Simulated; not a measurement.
# BeAsH (singlet): r2SCAN0, wB97M-V, B2PLYP, RKS PBE0 over a scan of the distance As1–Be2, cc-pVTZ

How well do these functionals follow the top wave-function level for BeAsH (singlet) over a scan of the distance As1–Be2?

The runs use an electronic-structure code, Gaussian basis; cc-pVTZ, all electrons in the functionals, frozen cores in the correlation of double hybrids and RPA.

Plan: r2SCAN0, wB97M-V, B2PLYP, RKS PBE0, at 1.884 Å; 2.137 Å; 2.319 Å; 3.000 Å; 3.885 Å; 5.905 Å.

16 further runs of the same task are left out: 6 for a known fault of the program, 1 for a mislabelled method, 8 that didn't finish, 1 set aside as unsound or not needed.

## Step 1: The geometry

The geometry derives from a PBE0/def2-TZVP stationary point (not a proven minimum). One bond is set to the value named and the two fragments are kept rigid. No spin-orbit coupling is included. The filled d shell of As may be among the frozen orbitals whatever the setting's name suggests; the logs give the count.

3 atoms, charge 0, spin multiplicity 1.

Atoms are counted from 1 here; the program's logs count them from 0.

Bond lengths: As1–Be2 2.137 Å, Be2–H3 1.339 Å. Angles: As1–Be2–H3 180.0°.

No dispersion term is added; wB97M-V holds VV10 nonlocal correlation.

The geometry shown and the zero of energy belong to the point 2.137 Å. The yardstick, UCCSD(T), and other wave-function levels (R restricted, U unrestricted, valence and pair active spaces) come from earlier runs.

## Step 2: r2SCAN0, 1.884 Å

The input, in.yaml:

```yaml
crystal:
  periodic: [false, false, false]
  atoms:
    - {symbol: As, position_ang: [0.000000, 0.000000, 1.702367]}
    - {symbol: Be, position_ang: [0.000000, 0.000000, -0.181633]}
    - {symbol: H, position_ang: [0.000000, 0.000000, -1.520733]}
basis:
  gaussian: {orbitals: cc-pVTZ}
magnetization: {spin_polarized: true, initial_magnetization: 0}
hamiltonian: {xc: {name: r2SCAN0}}
```

Run with:

```console
> dft run in.yaml --threads 1 --pin off --events-out ev --progress --plain --max-ram 2393MiB
```

What it wrote, shortened:

```text
Functional definition: r2SCAN0
  name "r2SCAN0"
  cite "Bursch, Neugebauer, Ehlert & Grimme, J. Chem. Phys. 156, 134105 (2022) doi:10.1063/5.0086040"
  cite "Furness, Kaplan, Ning, Perdew & Sun, J. Phys. Chem. Lett. 11, 8208 (2020) doi:10.1021/acs.jpclett.0c02405"
  cite "Furness, Kaplan, Ning, Perdew & Sun, J. Phys. Chem. Lett. 11, 9248 (2020) doi:10.1021/acs.jpclett.0c03077"
  parent r2scan
[...]
646 factors; their error is unknown
[...]
mean field -61257.03023370 eV, -2251.1543395820 hartree, gradient 1.2e-5 eV, S^2 1.013109; 6 other end points of the search recorded, 0 dependent functions left out
reference -61257.03024429 eV, -2251.1543399712 hartree; 19, 19 occupied and 68, 68 virtual orbitals, 646 factors
Total energy: -61257.03024429 eV, -2251.1543399712 hartree
```

Wall time 31 s (1 thread of Intel Xeon at 2.50GHz, shared host).

From the report: ⟨S²⟩ of the determinant 1.013 (pure singlet: 0.00). The determinant is far from a pure spin state, so its energy mixes those of several spin states (harmless only where they are near-degenerate, as at dissociation).

## Step 3: r2SCAN0, 2.137 Å

The input, in.yaml:

```yaml
crystal:
  periodic: [false, false, false]
  atoms:
    - {symbol: As, position_ang: [0.000000, 0.000000, 1.871100]}
    - {symbol: Be, position_ang: [0.000000, 0.000000, -0.266000]}
    - {symbol: H, position_ang: [0.000000, 0.000000, -1.605100]}
basis:
  gaussian: {orbitals: cc-pVTZ}
magnetization: {spin_polarized: true, initial_magnetization: 0}
hamiltonian: {xc: {name: r2SCAN0}}
```

Same command.

What it wrote, shortened:

```text
Functional definition: r2SCAN0
  name "r2SCAN0"
  cite "Bursch, Neugebauer, Ehlert & Grimme, J. Chem. Phys. 156, 134105 (2022) doi:10.1063/5.0086040"
  cite "Furness, Kaplan, Ning, Perdew & Sun, J. Phys. Chem. Lett. 11, 8208 (2020) doi:10.1021/acs.jpclett.0c02405"
  cite "Furness, Kaplan, Ning, Perdew & Sun, J. Phys. Chem. Lett. 11, 9248 (2020) doi:10.1021/acs.jpclett.0c03077"
  parent r2scan
[...]
646 factors; their error is unknown
[...]
mean field -61257.49806679 eV, -2251.1715321309 hartree, gradient 1.4e-5 eV, S^2 1.013268; 5 other end points of the search recorded, 0 dependent functions left out
reference -61257.49807760 eV, -2251.1715325282 hartree; 19, 19 occupied and 68, 68 virtual orbitals, 646 factors
Total energy: -61257.49807760 eV, -2251.1715325282 hartree
```

Wall time 31 s (1 thread of Intel Xeon at 2.50GHz, shared host).

From the report: ⟨S²⟩ of the determinant 1.013 (pure singlet: 0.00). The determinant is far from a pure spin state, so its energy mixes those of several spin states (harmless only where they are near-degenerate, as at dissociation).

## Step 4: r2SCAN0, 2.319 Å

The input, in.yaml:

```yaml
crystal:
  periodic: [false, false, false]
  atoms:
    - {symbol: As, position_ang: [0.000000, 0.000000, 1.992367]}
    - {symbol: Be, position_ang: [0.000000, 0.000000, -0.326633]}
    - {symbol: H, position_ang: [0.000000, 0.000000, -1.665733]}
basis:
  gaussian: {orbitals: cc-pVTZ}
magnetization: {spin_polarized: true, initial_magnetization: 0}
hamiltonian: {xc: {name: r2SCAN0}}
```

The command is unchanged.

What it wrote, shortened:

```text
Functional definition: r2SCAN0
  name "r2SCAN0"
  cite "Bursch, Neugebauer, Ehlert & Grimme, J. Chem. Phys. 156, 134105 (2022) doi:10.1063/5.0086040"
  cite "Furness, Kaplan, Ning, Perdew & Sun, J. Phys. Chem. Lett. 11, 8208 (2020) doi:10.1021/acs.jpclett.0c02405"
  cite "Furness, Kaplan, Ning, Perdew & Sun, J. Phys. Chem. Lett. 11, 9248 (2020) doi:10.1021/acs.jpclett.0c03077"
  parent r2scan
[...]
646 factors; their error is unknown
[...]
mean field -61257.35638017 eV, -2251.1663252439 hartree, gradient 1.4e-5 eV, S^2 1.013420; 5 other end points of the search recorded, 0 dependent functions left out
reference -61257.35639120 eV, -2251.1663256491 hartree; 19, 19 occupied and 68, 68 virtual orbitals, 646 factors
Total energy: -61257.35639120 eV, -2251.1663256491 hartree
```

Run time: 36 s. Hardware: 1 thread of Intel Xeon at 2.50GHz, shared host.

From the report: ⟨S²⟩ of the determinant 1.013 (pure singlet: 0.00). The determinant is far from a pure spin state, so its energy mixes those of several spin states (harmless only where they are near-degenerate, as at dissociation).

From 2.137 Å: +13.7 kJ/mol.

## Step 5: r2SCAN0, 3.000 Å

The input, in.yaml:

```yaml
crystal:
  periodic: [false, false, false]
  atoms:
    - {symbol: As, position_ang: [0.000000, 0.000000, 2.446367]}
    - {symbol: Be, position_ang: [0.000000, 0.000000, -0.553633]}
    - {symbol: H, position_ang: [0.000000, 0.000000, -1.892733]}
basis:
  gaussian: {orbitals: cc-pVTZ}
magnetization: {spin_polarized: true, initial_magnetization: 0}
hamiltonian: {xc: {name: r2SCAN0}}
```

The command is unchanged.

What it wrote, shortened:

```text
Functional definition: r2SCAN0
  name "r2SCAN0"
  cite "Bursch, Neugebauer, Ehlert & Grimme, J. Chem. Phys. 156, 134105 (2022) doi:10.1063/5.0086040"
  cite "Furness, Kaplan, Ning, Perdew & Sun, J. Phys. Chem. Lett. 11, 8208 (2020) doi:10.1021/acs.jpclett.0c02405"
  cite "Furness, Kaplan, Ning, Perdew & Sun, J. Phys. Chem. Lett. 11, 9248 (2020) doi:10.1021/acs.jpclett.0c03077"
  parent r2scan
[...]
646 factors; their error is unknown
[...]
mean field -61255.90488215 eV, -2251.1129836752 hartree, gradient 1.5e-5 eV, S^2 1.014045; 7 other end points of the search recorded, 0 dependent functions left out
reference -61255.90489416 eV, -2251.1129841168 hartree; 19, 19 occupied and 68, 68 virtual orbitals, 646 factors
Total energy: -61255.90489416 eV, -2251.1129841168 hartree
```

Wall time 43 s (1 thread of Intel Xeon at 2.50GHz, shared host); peak memory 0.27 GiB.

From the report: ⟨S²⟩ of the determinant 1.014 (pure singlet: 0.00). The determinant is far from a pure spin state, so its energy mixes those of several spin states (harmless only where they are near-degenerate, as at dissociation).

From 2.137 Å: +153.7 kJ/mol.

## Step 6: r2SCAN0, 3.885 Å

The input, in.yaml:

```yaml
crystal:
  periodic: [false, false, false]
  atoms:
    - {symbol: As, position_ang: [0.000000, 0.000000, 3.036367]}
    - {symbol: Be, position_ang: [0.000000, 0.000000, -0.848633]}
    - {symbol: H, position_ang: [0.000000, 0.000000, -2.187733]}
basis:
  gaussian: {orbitals: cc-pVTZ}
magnetization: {spin_polarized: true, initial_magnetization: 0}
hamiltonian: {xc: {name: r2SCAN0}}
```

The command is unchanged.

What it wrote, shortened:

```text
Functional definition: r2SCAN0
  name "r2SCAN0"
  cite "Bursch, Neugebauer, Ehlert & Grimme, J. Chem. Phys. 156, 134105 (2022) doi:10.1063/5.0086040"
  cite "Furness, Kaplan, Ning, Perdew & Sun, J. Phys. Chem. Lett. 11, 8208 (2020) doi:10.1021/acs.jpclett.0c02405"
  cite "Furness, Kaplan, Ning, Perdew & Sun, J. Phys. Chem. Lett. 11, 9248 (2020) doi:10.1021/acs.jpclett.0c03077"
  parent r2scan
[...]
646 factors; their error is unknown
[...]
mean field -61254.67372971 eV, -2251.0677396578 hartree, gradient 2.3e-6 eV, S^2 1.745671; 13 other end points of the search recorded, 0 dependent functions left out
reference -61254.67374311 eV, -2251.0677401502 hartree; 19, 19 occupied and 68, 68 virtual orbitals, 646 factors
Total energy: -61254.67374311 eV, -2251.0677401502 hartree
```

It took 80 s on 1 thread of Intel Xeon at 2.50GHz, shared host; peak memory 0.27 GiB.

From the report: ⟨S²⟩ of the determinant 1.746 (pure singlet: 0.00). The determinant is far from a pure spin state, so its energy mixes those of several spin states (harmless only where they are near-degenerate, as at dissociation).

From 2.137 Å: +272.5 kJ/mol.

## Step 7: r2SCAN0, 5.905 Å

The input, in.yaml:

```yaml
crystal:
  periodic: [false, false, false]
  atoms:
    - {symbol: As, position_ang: [0.000000, 0.000000, 4.383033]}
    - {symbol: Be, position_ang: [0.000000, 0.000000, -1.521967]}
    - {symbol: H, position_ang: [0.000000, 0.000000, -2.861067]}
basis:
  gaussian: {orbitals: cc-pVTZ}
magnetization: {spin_polarized: true, initial_magnetization: 0}
hamiltonian: {xc: {name: r2SCAN0}}
```

Same command.

What it wrote, shortened:

```text
Functional definition: r2SCAN0
  name "r2SCAN0"
  cite "Bursch, Neugebauer, Ehlert & Grimme, J. Chem. Phys. 156, 134105 (2022) doi:10.1063/5.0086040"
  cite "Furness, Kaplan, Ning, Perdew & Sun, J. Phys. Chem. Lett. 11, 8208 (2020) doi:10.1021/acs.jpclett.0c02405"
  cite "Furness, Kaplan, Ning, Perdew & Sun, J. Phys. Chem. Lett. 11, 9248 (2020) doi:10.1021/acs.jpclett.0c03077"
  parent r2scan
[...]
646 factors; their error is unknown
[...]
mean field -61254.34158536 eV, -2251.0555335779 hartree, gradient 4.7e-6 eV, S^2 2.017634; 17 other end points of the search recorded, 0 dependent functions left out
reference -61254.34160097 eV, -2251.0555341516 hartree; 19, 19 occupied and 68, 68 virtual orbitals, 646 factors
Total energy: -61254.34160097 eV, -2251.0555341516 hartree
```

It took 2.4 min on 1 thread of Intel Xeon at 2.50GHz, shared host; peak memory 0.26 GiB.

From the report: ⟨S²⟩ of the determinant 2.018 (pure singlet: 0.00). The determinant is far from a pure spin state, so its energy mixes those of several spin states (harmless only where they are near-degenerate, as at dissociation).

From 2.137 Å: +304.6 kJ/mol.

## Step 8: wB97M-V, 1.884 Å

The input, in.yaml:

```yaml
crystal:
  periodic: [false, false, false]
  atoms:
    - {symbol: As, position_ang: [0.000000, 0.000000, 1.702367]}
    - {symbol: Be, position_ang: [0.000000, 0.000000, -0.181633]}
    - {symbol: H, position_ang: [0.000000, 0.000000, -1.520733]}
basis:
  gaussian: {orbitals: cc-pVTZ}
magnetization: {spin_polarized: true, initial_magnetization: 0}
hamiltonian: {xc: {name: wB97M-V}}
output: {forces: true, orbitals: {seedname: orbitals}}
```

Same command.

What it wrote:

```text
Functional definition: wB97M-V
  name "wB97M-V"
  cite "Mardirossian & Head-Gordon, J. Chem. Phys. 144, 214110 (2016) doi:10.1063/1.4952647"
  cite "Becke, J. Chem. Phys. 107, 8554 (1997) doi:10.1063/1.475007"
  cite "Vydrov & Van Voorhis, J. Chem. Phys. 133, 244103 (2010) doi:10.1063/1.3521275"
  # Of w^i u^j: cxij and so on, Table III.
  parameter omega = 0.3/bohr
  parameter cx = 0.15
  parameter cx01 = 1.007
  parameter cx10 = 0.259
  parameter css00 = 0.443
  parameter css04 = -1.437
  parameter css10 = -4.535
  parameter css20 = -3.390
  parameter css43 = 4.278
  parameter cos00 = 1.000
  parameter cos10 = 1.358
  parameter cos20 = 2.924
  parameter cos21 = -8.812
  parameter cos60 = -1.390
  parameter cos61 = 9.142
  parameter b = 6.0
  parameter c = 0.01
  gx(w, u) = 1 - cx + cx01*u + cx10*w
  gss(w, u) = css00 + css04*u^4 + css10*w + css20*w^2 + css43*w^4*u^3
  gos(w, u) = cos00 + cos10*w + (cos20 + cos21*u)*w^2 + (cos60 + cos61*u)*w^6
  exchange = spin_sum(e_x_unif_sr(omega)*gx(b97_w, b97_u_x)) + cx*exact_x_sr(omega) + exact_x_lr(omega)
  correlation = spin_sum(e_c_pw_mod_same_spin*gss(b97_w, b97_u_same))
      + integral(e_c_pw_mod_opposite_spin*gos(b97_w_opposite, b97_u_opposite)) + vv10(b, c)
614 factors; their error is unknown
135 factors; integrals over basis functions are off by at most 1.2e-4 eV
mean field evaluation 1: about -61252.8444 eV, gradient 6.7e0 eV
mean field evaluation 2: about -61253.1734 eV, gradient 2.2e0 eV
mean field evaluation 4: about -61253.2040 eV, gradient 1.9e-1 eV
mean field evaluation 8: about -61253.4454 eV, gradient 1.8e-2 eV
mean field evaluation 16: about -61253.5713 eV, gradient 8.3e-1 eV
mean field evaluation 32: about -61253.4679 eV, gradient 2.4e-2 eV
mean field -61254.22118018 eV, -2251.0511087692 hartree, gradient 2.5e-5 eV, S^2 1.004578; 6 other end points of the search recorded, 0 dependent functions left out
the calculation of the forces begins
reference -61254.22122056 eV, -2251.0511102532 hartree; 19, 19 occupied and 68, 68 virtual orbitals, 614 factors
Total energy: -61254.22122056 eV, -2251.0511102532 hartree
Atom 0 at     0.000000     0.000000     1.702367 Å, force     0.000000     0.000000     4.255677 eV/Å
Atom 1 at     0.000000     0.000000    -0.181633 Å, force    -0.000000    -0.000000    -4.486404 eV/Å
Atom 2 at     0.000000     0.000000    -1.520733 Å, force     0.000000     0.000000     0.230727 eV/Å
Dipole moment:     0.000000    -0.000000     0.089694 e Å
```

Run time: 64 s. Hardware: 1 thread of Intel Xeon at 2.50GHz, shared host; peak memory 0.32 GiB.

From the report: ⟨S²⟩ of the determinant 1.005 (pure singlet: 0.00). The determinant is far from a pure spin state, so its energy mixes those of several spin states (harmless only where they are near-degenerate, as at dissociation).

## Step 9: wB97M-V, 2.137 Å

The input, in.yaml:

```yaml
crystal:
  periodic: [false, false, false]
  atoms:
    - {symbol: As, position_ang: [0.000000, 0.000000, 1.871100]}
    - {symbol: Be, position_ang: [0.000000, 0.000000, -0.266000]}
    - {symbol: H, position_ang: [0.000000, 0.000000, -1.605100]}
basis:
  gaussian: {orbitals: cc-pVTZ}
magnetization: {spin_polarized: true, initial_magnetization: 0}
hamiltonian: {xc: {name: wB97M-V}}
output: {forces: true, orbitals: {seedname: orbitals}}
```

Launched as before.

What it wrote:

```text
Functional definition: wB97M-V
  name "wB97M-V"
  cite "Mardirossian & Head-Gordon, J. Chem. Phys. 144, 214110 (2016) doi:10.1063/1.4952647"
  cite "Becke, J. Chem. Phys. 107, 8554 (1997) doi:10.1063/1.475007"
  cite "Vydrov & Van Voorhis, J. Chem. Phys. 133, 244103 (2010) doi:10.1063/1.3521275"
  # Of w^i u^j: cxij and so on, Table III.
  parameter omega = 0.3/bohr
  parameter cx = 0.15
  parameter cx01 = 1.007
  parameter cx10 = 0.259
  parameter css00 = 0.443
  parameter css04 = -1.437
  parameter css10 = -4.535
  parameter css20 = -3.390
  parameter css43 = 4.278
  parameter cos00 = 1.000
  parameter cos10 = 1.358
  parameter cos20 = 2.924
  parameter cos21 = -8.812
  parameter cos60 = -1.390
  parameter cos61 = 9.142
  parameter b = 6.0
  parameter c = 0.01
  gx(w, u) = 1 - cx + cx01*u + cx10*w
  gss(w, u) = css00 + css04*u^4 + css10*w + css20*w^2 + css43*w^4*u^3
  gos(w, u) = cos00 + cos10*w + (cos20 + cos21*u)*w^2 + (cos60 + cos61*u)*w^6
  exchange = spin_sum(e_x_unif_sr(omega)*gx(b97_w, b97_u_x)) + cx*exact_x_sr(omega) + exact_x_lr(omega)
  correlation = spin_sum(e_c_pw_mod_same_spin*gss(b97_w, b97_u_same))
      + integral(e_c_pw_mod_opposite_spin*gos(b97_w_opposite, b97_u_opposite)) + vv10(b, c)
614 factors; their error is unknown
135 factors; integrals over basis functions are off by at most 1.2e-4 eV
mean field evaluation 1: about -61253.2733 eV, gradient 6.5e0 eV
mean field evaluation 2: about -61253.6045 eV, gradient 2.1e0 eV
mean field evaluation 4: about -61253.6386 eV, gradient 2.1e-1 eV
mean field evaluation 8: about -61253.8807 eV, gradient 7.7e-3 eV
mean field evaluation 16: about -61254.0089 eV, gradient 8.5e-1 eV
mean field evaluation 32: about -61253.8807 eV, gradient 2.3e-3 eV
mean field -61254.67072651 eV, -2251.0676292922 hartree, gradient 2.9e-5 eV, S^2 1.004789; 3 other end points of the search recorded, 0 dependent functions left out
the calculation of the forces begins
reference -61254.67076748 eV, -2251.0676307979 hartree; 19, 19 occupied and 68, 68 virtual orbitals, 614 factors
Total energy: -61254.67076748 eV, -2251.0676307979 hartree
Atom 0 at     0.000000     0.000000     1.871100 Å, force     0.000000     0.000000    -0.062397 eV/Å
Atom 1 at     0.000000     0.000000    -0.266000 Å, force    -0.000000    -0.000000    -0.167365 eV/Å
Atom 2 at     0.000000     0.000000    -1.605100 Å, force     0.000000     0.000000     0.229763 eV/Å
Dipole moment:     0.000000     0.000000    -0.003909 e Å
```

It took 53 s on 1 thread of Intel Xeon at 2.50GHz, shared host; peak memory 0.32 GiB.

From the report: ⟨S²⟩ of the determinant 1.005 (pure singlet: 0.00). The determinant is far from a pure spin state, so its energy mixes those of several spin states (harmless only where they are near-degenerate, as at dissociation).

(Part 1 of 3 ends here.)
